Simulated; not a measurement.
# HfO2: interstitial N

Aim: put interstitial N into a supercell of HfO2 (P2_1/c host), relax it, and see where its spin, its levels and any extra charge sit.

Computed with an electronic-structure code (DFT PBE, scalar-relativistic, plane waves, PAW, unless a step's input says otherwise).

### Step 1. The system as given

The structure is monoclinic, space group P2_1/c (No. 14). The conventional cell has a = 5.118 Å, b = 5.186 Å, c = 5.284 Å, α = 90.00°, β = 99.35°, γ = 90.00°. Hf (site symmetry 1) has 7 O at 2.03 to 2.25 Å in its first shell of neighbours. O (site symmetry 1) is surrounded by 4 Hf at 2.14 to 2.25 Å. Around O (site symmetry 1) lie 3 Hf at 2.03 to 2.12 Å.

Coordinates:

```cif
data_structure
_symmetry_space_group_name_H-M 'P2_1/c'
_symmetry_Int_Tables_number 14
_cell_length_a 5.1180
_cell_length_b 5.1857
_cell_length_c 5.2841
_cell_angle_alpha 90.000
_cell_angle_beta 99.352
_cell_angle_gamma 90.000
_cell_volume 138.38
loop_
_atom_site_label
_atom_site_type_symbol
_atom_site_symmetry_multiplicity
_atom_site_Wyckoff_symbol
_atom_site_fract_x
_atom_site_fract_y
_atom_site_fract_z
_atom_site_occupancy
Hf1 Hf 4 e 0.27550 0.53970 0.70800 1
O1 O 4 e 0.44870 0.25810 0.98010 1
O2 O 4 e 0.07420 0.83160 0.84670 1
```

The runs take a perfect supercell of 48 atoms; the defect goes to fractional position (0.583, 0.250, 0.417).

### Step 2. The perfect supercell

File input.yaml:

```yaml
crystal:
  lattice:
    - [4.259337, -5.1857, 5.213867]
    - [-4.259337, -5.1857, -5.213867]
    - [5.976663, 5.1857, -5.213867]
  atoms:
    - { symbol: Hf, position: [0.1179, 0.87615, 0.03375] }
    - { symbol: Hf, position: [0.1179, 0.37615, 0.53375] }
    - { symbol: Hf, position: [0.6179, 0.37615, 0.03375] }
    - { symbol: Hf, position: [0.6179, 0.87615, 0.53375] }
    - { symbol: Hf, position: [0.5924, 0.58415, 0.71625] }
    - { symbol: Hf, position: [0.5924, 0.08415, 0.21625] }
    - { symbol: Hf, position: [0.0924, 0.08415, 0.71625] }
    - { symbol: Hf, position: [0.0924, 0.58415, 0.21625] }
    - { symbol: Hf, position: [0.3821, 0.12385, 0.46625] }
    - { symbol: Hf, position: [0.3821, 0.62385, 0.96625] }
    - { symbol: Hf, position: [0.8821, 0.62385, 0.46625] }
    - { symbol: Hf, position: [0.8821, 0.12385, 0.96625] }
    - { symbol: Hf, position: [0.9076, 0.41585, 0.78375] }
    - { symbol: Hf, position: [0.9076, 0.91585, 0.28375] }
    - { symbol: Hf, position: [0.4076, 0.91585, 0.78375] }
    - { symbol: Hf, position: [0.4076, 0.41585, 0.28375] }
    - { symbol: O, position: [0.3453, 0.8809, 0.9843] }
    - { symbol: O, position: [0.3453, 0.3809, 0.4843] }
    - { symbol: O, position: [0.8453, 0.3809, 0.9843] }
    - { symbol: O, position: [0.8453, 0.8809, 0.4843] }
    - { symbol: O, position: [0.1466, 0.861, 0.2657] }
    - { symbol: O, position: [0.1466, 0.361, 0.7657] }
    - { symbol: O, position: [0.6466, 0.361, 0.2657] }
    - { symbol: O, position: [0.6466, 0.861, 0.7657] }
    - { symbol: O, position: [0.1547, 0.1191, 0.5157] }
    - { symbol: O, position: [0.1547, 0.6191, 0.0157] }
    - { symbol: O, position: [0.6547, 0.6191, 0.5157] }
    - { symbol: O, position: [0.6547, 0.1191, 0.0157] }
    - { symbol: O, position: [0.3534, 0.139, 0.2343] }
    - { symbol: O, position: [0.3534, 0.639, 0.7343] }
    - { symbol: O, position: [0.8534, 0.639, 0.2343] }
    - { symbol: O, position: [0.8534, 0.139, 0.7343] }
    - { symbol: O, position: [0.8713, 0.66085, 0.86375] }
    - { symbol: O, position: [0.8713, 0.16085, 0.36375] }
    - { symbol: O, position: [0.3713, 0.16085, 0.86375] }
    - { symbol: O, position: [0.3713, 0.66085, 0.36375] }
    - { symbol: O, position: [0.5471, 0.50755, 0.88625] }
    - { symbol: O, position: [0.5471, 0.00755, 0.38625] }
    - { symbol: O, position: [0.0471, 0.00755, 0.88625] }
    - { symbol: O, position: [0.0471, 0.50755, 0.38625] }
    - { symbol: O, position: [0.6287, 0.33915, 0.63625] }
    - { symbol: O, position: [0.6287, 0.83915, 0.13625] }
    - { symbol: O, position: [0.1287, 0.83915, 0.63625] }
    - { symbol: O, position: [0.1287, 0.33915, 0.13625] }
    - { symbol: O, position: [0.9529, 0.49245, 0.61375] }
    - { symbol: O, position: [0.9529, 0.99245, 0.11375] }
    - { symbol: O, position: [0.4529, 0.99245, 0.61375] }
    - { symbol: O, position: [0.4529, 0.49245, 0.11375] }
basis:
  ecutwfc: 420
  fft_grid_basis: typed
kpoints:
  mp_grid: { grid: [2, 2, 2] }
hamiltonian:
  xc: pbe
  pseudopotentials: { kind: paw }
scf:
  occupations: { method: gaussian, width: 0.05 }
output:
  forces: true
  stress: false
  eigenvalues: true
  bader: false
  write_density: true
  volumetric_format: npy
```

Command:

```bash
> dft run input.yaml --threads 4 --pin off --max-ram 10240MiB --backend cpu --events-out ev --progress --plain --runs-dir out
```

What it wrote (excerpt; [...] marks lines left out):

```text
Warning: RAYON_NUM_THREADS=4 ignored (pool sized by the plan → 4); use --threads N
[...]
Pseudopotentials: kind: paw
Pseudopotential: Hf, paw, valence charge 26, recommended cutoff 420 eV (normal), Hf.paw
Pseudopotential: O, paw, valence charge 6, recommended cutoff 420 eV (normal), O.paw
Functional definition: PBE
[...]
Crystal: 48 atoms, lattice volume = 553.513 Å³
Basis set: ecut = 420 eV, 10821 PW (Γ), exchange–correlation on 120×120×128 points (8 copies of the dense FFT grid, shifted against one another)
Bands: 365, of which v1, the nominal top of the filled ones, is band 304 counted from 1 (303 counted from 0)
Symmetry: 16 space group operations
Space group: P21/c (ITA 14), of the structure as read, at distance tolerance 8.2e-5 Å
[...]
SCF iter   9: F=-269786.525587 eV  HF=-269786.525587 eV  |F-HF|=6.17e-9  |Δ(HF+E_count)|=   1.84e-8  Δρ=9.21e-7  dr2=6.67e-9  ethr=1.64e-11  ⟨swp⟩=5.0  Hψ=7388  notcnv=0
[...]
SCF converged after 9 iterations
Free energy (F): -269786.525587 eV
[...]
E sigma→0 (E₀):  -269786.525587 eV
Fermi energy:    16.198265 eV
[...]
--- Forces (eV/Å), atoms counted from 1 ---
  atom   1  Hf     0.20656446    -0.00516074     0.09170642
  atom   2  Hf     0.20656446    -0.00516074     0.09170642
  atom   3  Hf     0.20656446    -0.00516074     0.09170642
  atom   4  Hf     0.20656446    -0.00516074     0.09170642
  atom   5  Hf    -0.20656446    -0.00516074    -0.09170642
  atom   6  Hf    -0.20656446    -0.00516074    -0.09170642
  atom   7  Hf    -0.20656446    -0.00516074    -0.09170642
  atom   8  Hf    -0.20656446    -0.00516074    -0.09170642
[...]
--- Band table (eV; the first three rows and the last of 6) ---
[...]
```

Wall time 13 s (4 threads of Intel Xeon 6975P-C (Granite Rapids), shared host); peak memory 4 GiB.

### Step 3. Relaxing the defect cell

Atoms within 3.2 Å of the site are nudged at random by about 0.03 Å, and the nearest get small starting moments, so that symmetry and spin can break.

File input.yaml:

```yaml
crystal:
  lattice:
    - [4.259337, -5.1857, 5.213867]
    - [-4.259337, -5.1857, -5.213867]
    - [5.976663, 5.1857, -5.213867]
  atoms:
    - { symbol: Hf, position: [0.1179, 0.87615, 0.03375] }
    - { symbol: Hf, position: [0.1179, 0.37615, 0.53375] }
    - { symbol: Hf, position: [0.6179, 0.37615, 0.03375] }
    - { symbol: Hf, position: [0.6179, 0.87615, 0.53375] }
    - { symbol: Hf, position: [0.5924, 0.58415, 0.71625] }
    - { symbol: Hf, position: [0.5883330145, 0.0821488746, 0.2134887046] }
    - { symbol: Hf, position: [0.0924, 0.08415, 0.71625] }
    - { symbol: Hf, position: [0.0924, 0.58415, 0.21625] }
    - { symbol: Hf, position: [0.3762188515, 0.1194190468, 0.4639476993] }
    - { symbol: Hf, position: [0.3821, 0.62385, 0.96625] }
    - { symbol: Hf, position: [0.8821, 0.62385, 0.46625] }
    - { symbol: Hf, position: [0.8821, 0.12385, 0.96625] }
    - { symbol: Hf, position: [0.9120826176, 0.4268027244, 0.7920733293] }
    - { symbol: Hf, position: [0.9076, 0.91585, 0.28375] }
    - { symbol: Hf, position: [0.4076, 0.91585, 0.78375] }
    - { symbol: Hf, position: [0.4093784052, 0.4111216246, 0.285338502] }
    - { symbol: O, position: [0.3453, 0.8809, 0.9843] }
    - { symbol: O, position: [0.3413160133, 0.3783212364, 0.4801956341] }
    - { symbol: O, position: [0.8453, 0.3809, 0.9843] }
    - { symbol: O, position: [0.8453, 0.8809, 0.4843] }
    - { symbol: O, position: [0.1466, 0.861, 0.2657] }
    - { symbol: O, position: [0.1466, 0.361, 0.7657] }
    - { symbol: O, position: [0.6475488944, 0.3543903416, 0.2676372866] }
    - { symbol: O, position: [0.6466, 0.861, 0.7657] }
    - { symbol: O, position: [0.1547, 0.1191, 0.5157] }
    - { symbol: O, position: [0.1547, 0.6191, 0.0157] }
    - { symbol: O, position: [0.6480828388, 0.6087661613, 0.5069258755] }
    - { symbol: O, position: [0.6547, 0.1191, 0.0157] }
    - { symbol: O, position: [0.3502296771, 0.1414045822, 0.2357275326], spin: 0.5 }
    - { symbol: O, position: [0.3534, 0.639, 0.7343] }
    - { symbol: O, position: [0.8534, 0.639, 0.2343] }
    - { symbol: O, position: [0.8534, 0.139, 0.7343] }
    - { symbol: O, position: [0.8713, 0.66085, 0.86375] }
    - { symbol: O, position: [0.8728721626, 0.1628581146, 0.3631035478] }
    - { symbol: O, position: [0.3713, 0.16085, 0.86375] }
    - { symbol: O, position: [0.3713, 0.66085, 0.36375] }
    - { symbol: O, position: [0.5471, 0.50755, 0.88625] }
    - { symbol: O, position: [0.5485252199, 0.0138828563, 0.3905625154], spin: 0.5 }
    - { symbol: O, position: [0.0471, 0.00755, 0.88625] }
    - { symbol: O, position: [0.0471, 0.50755, 0.38625] }
    - { symbol: O, position: [0.6161860774, 0.3274726011, 0.625409361], spin: 0.5 }
    - { symbol: O, position: [0.6287, 0.83915, 0.13625] }
    - { symbol: O, position: [0.1287, 0.83915, 0.63625] }
    - { symbol: O, position: [0.1287, 0.33915, 0.13625] }
    - { symbol: O, position: [0.9555123606, 0.4962415749, 0.6152194143] }
    - { symbol: O, position: [0.9529, 0.99245, 0.11375] }
    - { symbol: O, position: [0.4529, 0.99245, 0.61375] }
    - { symbol: O, position: [0.4529, 0.49245, 0.11375] }
    - { symbol: "N", position: [0.5858065736, 0.2480011515, 0.4182126799], spin: 0.5 }
magnetization:
  spin_polarized: true
basis:
  ecutwfc: 420
  fft_grid_basis: typed
kpoints:
  mp_grid: { grid: [2, 2, 2] }
hamiltonian:
  xc: pbe
  pseudopotentials: { kind: paw }
scf:
  occupations: { method: gaussian, width: 0.05 }
output:
  forces: true
  stress: false
  eigenvalues: false
  bader: false
  write_density: false
  volumetric_format: npy
  populations: true
relax:
  adjacent_minimum: "off"
  max_steps: 30
  f_tol: 0.05
```

Command:

```bash
> dft run input.yaml --threads 4 --pin off --max-ram 10240MiB --backend cpu --events-out ev --progress --plain --runs-dir out
```

What it wrote:

```text
settings of this run that can trade accuracy for cost: output.eigenvalues: false. Do not mix this run's numbers with those of runs without the same settings; the input reference describes each key
Warning: RAYON_NUM_THREADS=4 ignored (pool sized by the plan → 4); use --threads N
Engine: dft, x86_64-unknown-linux-gnu
[... 3 set-up lines as earlier in the session ...]
Pseudopotential: N, paw, valence charge 5, recommended cutoff 420 eV (normal), N.paw
[... 1 set-up line as earlier in the session ...]
  parameter kappa = 0.804
  parameter beta = 0.06672455060314922
  exchange = pbe_x(kappa = kappa, mu = beta*pi^2/3)
  correlation = pbe_c(beta = beta)
Crystal: 49 atoms, lattice volume = 553.513 Å³
Basis set: ecut = 420 eV, 10821 PW (Γ), exchange–correlation on 120×120×128 points (8 copies of the dense FFT grid, shifted against one another)
Bands: 369, of which v1, the nominal top of the filled ones, is band 307 counted from 1 (306 counted from 0)
Symmetry: 1 space group operations
Space group: P1 (ITA 1), of the structure as read, at distance tolerance 8.2e-5 Å
Magnetic group: BNS 1.1 (UNI 1), of the structure as read, at distance tolerance 8.2e-5 Å
k-points: 8
Non-local potential: Hf, projectors of the file, l = 0: 3, l = 1: 2, l = 2: 2, l = 3: 3
Non-local potential: O, projectors of the file, l = 0: 2, l = 1: 2, l = 2: 1
Non-local potential: N, projectors of the file, l = 0: 2, l = 1: 2, l = 2: 1
PAW form: soft (Blöchl's): semilocal exchange-correlation on the pseudo side does not see the compensation charge
PAW one-centre angular grid: Hf, 590 points (default); XC on 64 Gauss nodes
PAW one-centre angular grid: O, 110 points (default); XC on 64 Gauss nodes
PAW one-centre angular grid: N, 110 points (default); XC on 64 Gauss nodes
Initial density: superposition of atomic densities (chi_scale 0.1, normalization cell, long waves kept (reshape's long-wave potential 0.09 eV rms))
Starting moments: Σ|m| = 2 μB on 4 of 49 sites
Initial wavefunctions: pseudopotential atomic-orbital guess
Functional: x = pbe(κ = 0.804, μ = 0.2195149727645171), c = pbe(β = 0.06672455060314922)
SCF iter   1: F=—  HF=-270168.164960 eV  |F-HF|=—  |Δ(HF+E_count)|=         —  Δρ=4.80e-2 (↑4.80e-2 ↓4.36e-2)  dr2=4.34e1  dr2_m=3.59e-1  M=1.000 μB ∫|m|=1.244 μB  β_m=0.30  ethr=3.10e-3  ⟨swp⟩=5.0  Hψ=18009  notcnv=0  defer=415
Mixer restart at iter 1: flushing history
preconditioner: auto → Resta (q_TF=auto, 2.775 Å⁻¹)  ε∞=5.1  [insulator: Δε(μ)=0.400 eV  Ē_g=18.837 eV  σ=0.050 eV  W_gap=1.00  n_scr=206 (ndim 8)  ℏωp=38.0 eV  f_vac=0.008  D(μ)=0.00/eV (n_scr^D=0)  ε∞_Penn≈5.1]
spin=Collinear: Resta preconditioning applied to the charge; magnetization (m = ρ↑ − ρ↓) channel mixes plain (no charge-response kernel on spin).
SCF iter   2: F=—  HF=-270159.678977 eV  |F-HF|=—  |Δ(HF+E_count)|=    8.49e0  Δρ=2.97e-2 (↑2.97e-2 ↓2.85e-2)  dr2=1.68e1  dr2_m=2.43e-1  M=1.000 μB ∫|m|=1.164 μB  β_m=0.49  ethr=3.10e-3  ⟨swp⟩=3.0  Hψ=11558  notcnv=0  defer=888
SCF iter   3: F=—  HF=-270159.791992 eV  |F-HF|=—  |Δ(HF+E_count)|=   1.13e-1  Δρ=1.29e-2 (↑1.22e-2 ↓1.29e-2)  dr2=3.29e0  dr2_m=5.84e-2  M=1.000 μB ∫|m|=1.118 μB  β_m=0.58  ethr=2.74e-3  ⟨swp⟩=2.5  Hψ=9688  notcnv=0  defer=895
SCF iter   4: F=—  HF=-270160.813080 eV  |F-HF|=—  |Δ(HF+E_count)|=    1.02e0  Δρ=4.66e-3 (↑4.66e-3 ↓4.52e-3)  dr2=4.10e-1  dr2_m=6.82e-3  M=1.000 μB ∫|m|=1.066 μB  β_m=0.64  ethr=5.37e-4  ⟨swp⟩=3.0  Hψ=11386  notcnv=0  defer=895
SCF iter   5: F=—  HF=-270160.859776 eV  |F-HF|=—  |Δ(HF+E_count)|=   4.67e-2  Δρ=2.01e-3 (↑1.91e-3 ↓2.01e-3)  dr2=8.71e-2  dr2_m=1.48e-3  M=1.000 μB ∫|m|=1.064 μB  β_m=0.81  ethr=6.68e-5  ⟨swp⟩=2.0  Hψ=9929  notcnv=0  defer=895
SCF iter   6: F=—  HF=-270160.894173 eV  |F-HF|=—  |Δ(HF+E_count)|=         —  Δρ=6.67e-4 (↑6.67e-4 ↓6.48e-4)  dr2=7.76e-3  dr2_m=3.48e-5  M=1.000 μB ∫|m|=1.068 μB  β_m=0.81  ethr=1.42e-5  ⟨swp⟩=2.0  Hψ=10149  notcnv=0  defer=895
[... 113 lines left out ...]
    - { symbol: O, position: [0.8417857157334767, 0.8792117607954804, 0.4789241956959145] }
    - { symbol: O, position: [0.1402393239688295, 0.8564584420493442, 0.2583928574704631] }
    - { symbol: O, position: [0.1490290400565357, 0.3599925796080421, 0.7652326643557716] }
    - { symbol: O, position: [0.6468912647450401, 0.36178093101251513, 0.2641886885068452] }
    - { symbol: O, position: [0.6466028734554021, 0.8631320915649884, 0.7656627934045983] }
    - { symbol: O, position: [0.15109754512347948, 0.11761136295844235, 0.5093488782568145] }
    - { symbol: O, position: [0.15544122704245875, 0.6196781843358048, 0.014414109747179077] }
    - { symbol: O, position: [0.6583098447758149, 0.6202684568520263, 0.5180499543138923] }
    - { symbol: O, position: [0.6545167951120537, 0.12075059857720788, 0.014829382646291994] }
    - { symbol: O, position: [0.34084166808909105, 0.1308413123057332, 0.21857592161104045] }
    - { symbol: O, position: [0.35456731731973556, 0.6409575448506258, 0.7308578937526764] }
    - { symbol: O, position: [0.85300575875375, 0.6394362737513472, 0.2328111231111496] }
    - { symbol: O, position: [0.8490046460830792, 0.13738632423088018, 0.7282579034355908] }
    - { symbol: O, position: [0.860243713441532, 0.6528715125698188, 0.8540430874701472] }
    - { symbol: O, position: [0.8632537210387925, 0.16252374821838267, 0.36864654930856333] }
    - { symbol: O, position: [0.3673921626577025, 0.16390725576200504, 0.8610586178649688] }
    - { symbol: O, position: [0.36425719948594615, 0.6519589220860629, 0.3673588922959119] }
    - { symbol: O, position: [0.5501168576332074, 0.5126355563355585, 0.8902456517848938] }
    - { symbol: O, position: [0.5215855646626377, -0.030846460117534252, 0.3589540296861482] }
    - { symbol: O, position: [0.03910092029411891, -0.003926232103396932, 0.8750096828929987] }
    - { symbol: O, position: [0.04012710051265485, 0.49456402919579767, 0.37740974912822645] }
    - { symbol: O, position: [0.6111673590708525, 0.31974772511457855, 0.6778022093820809] }
    - { symbol: O, position: [0.6324222940572444, 0.8429583412315673, 0.12877444972922028] }
    - { symbol: O, position: [0.13409902159497689, 0.8430283866200212, 0.6266527731855898] }
    - { symbol: O, position: [0.1342977562871003, 0.3360005937911653, 0.1298189424703093] }
    - { symbol: O, position: [0.985226466870358, 0.5229957250517946, 0.6306893882287357] }
    - { symbol: O, position: [0.9517483203457245, 0.9963562300715011, 0.1106739409019125] }
    - { symbol: O, position: [0.44630336823837713, 0.9861702131904064, 0.6024273038672567] }
    - { symbol: O, position: [0.4560820004469737, 0.5024284877230871, 0.11723322859976726] }
    - { symbol: N, position: [0.6547696869782776, 0.3062969262312232, 0.5458887965482996] }
--- Löwdin populations: 49 sites ---
  site symbol       q [e]    m [muB]
     0     Hf     24.5751     0.0001
     1     Hf     24.5832    -0.0001
     2     Hf     24.5749     0.0009
     3     Hf     24.5851     0.0036
     4     Hf     24.5868     0.0054
     5     Hf     24.5842    -0.0035
     6     Hf     24.5815    -0.0002
     7     Hf     24.5722     0.0002
     8     Hf     24.6481    -0.0109
     9     Hf     24.5759     0.0008
    10     Hf     24.5713    -0.0012
    11     Hf     24.5820     0.0004
    12     Hf     24.6455    -0.0037
    13     Hf     24.5767     0.0001
    14     Hf     24.5748     0.0005
    15     Hf     24.5879     0.0002
    16      O      6.6827     0.0005
    17      O      6.6856     0.0030
    18      O      6.6774     0.0009
    19      O      6.6820     0.0015
    20      O      6.6651    -0.0006
    21      O      6.6777     0.0006
    22      O      6.6781     0.0012
    23      O      6.6698     0.0028
    24      O      6.6794     0.0007
    25      O      6.6805     0.0003
    26      O      6.6792     0.0270
    27      O      6.6847     0.0001
    28      O      6.6749    -0.0003
    29      O      6.6714     0.0004
    30      O      6.6833     0.0001
    31      O      6.6868     0.0039
    32      O      6.6505     0.0041
    33      O      6.6493     0.0030
    34      O      6.6462     0.0001
    35      O      6.6390     0.0040
    36      O      6.6350     0.0077
    37      O      6.6300     0.0642
    38      O      6.6425     0.0006
    39      O      6.6400     0.0003
    40      O      6.3055     0.1844
    41      O      6.6311     0.0014
    42      O      6.6359     0.0000
    43      O      6.6425     0.0001
    44      O      6.6363     0.0070
    45      O      6.6501     0.0004
    46      O      6.6411     0.0082
    47      O      6.6484     0.0004
    48      N      5.2833     0.6774
  spilling = 0.002495 (of n_electrons = 613.000000)
settings of this run that can trade accuracy for cost: output.eigenvalues: false. Do not mix this run's numbers with those of runs without the same settings; the input reference describes each key
```

It took 7.6 min on 4 threads of Intel Xeon 6975P-C (Granite Rapids), shared host; peak memory 5.2 GiB.

```csv
step,energy from step 1 (eV),largest force component (eV/Å)
1,0.000,5.503
2,-2.537,3.506
3,-3.438,2.566
4,-4.192,2.005
5,-4.458,0.590
6,-4.481,0.515
7,-4.614,0.589
8,-4.781,0.716
9,-4.744,1.653
10,-4.897,0.328
11,-4.929,0.055
12,-4.930,0.118
13,-4.931,0.015
```

[end of part 1 of 3]
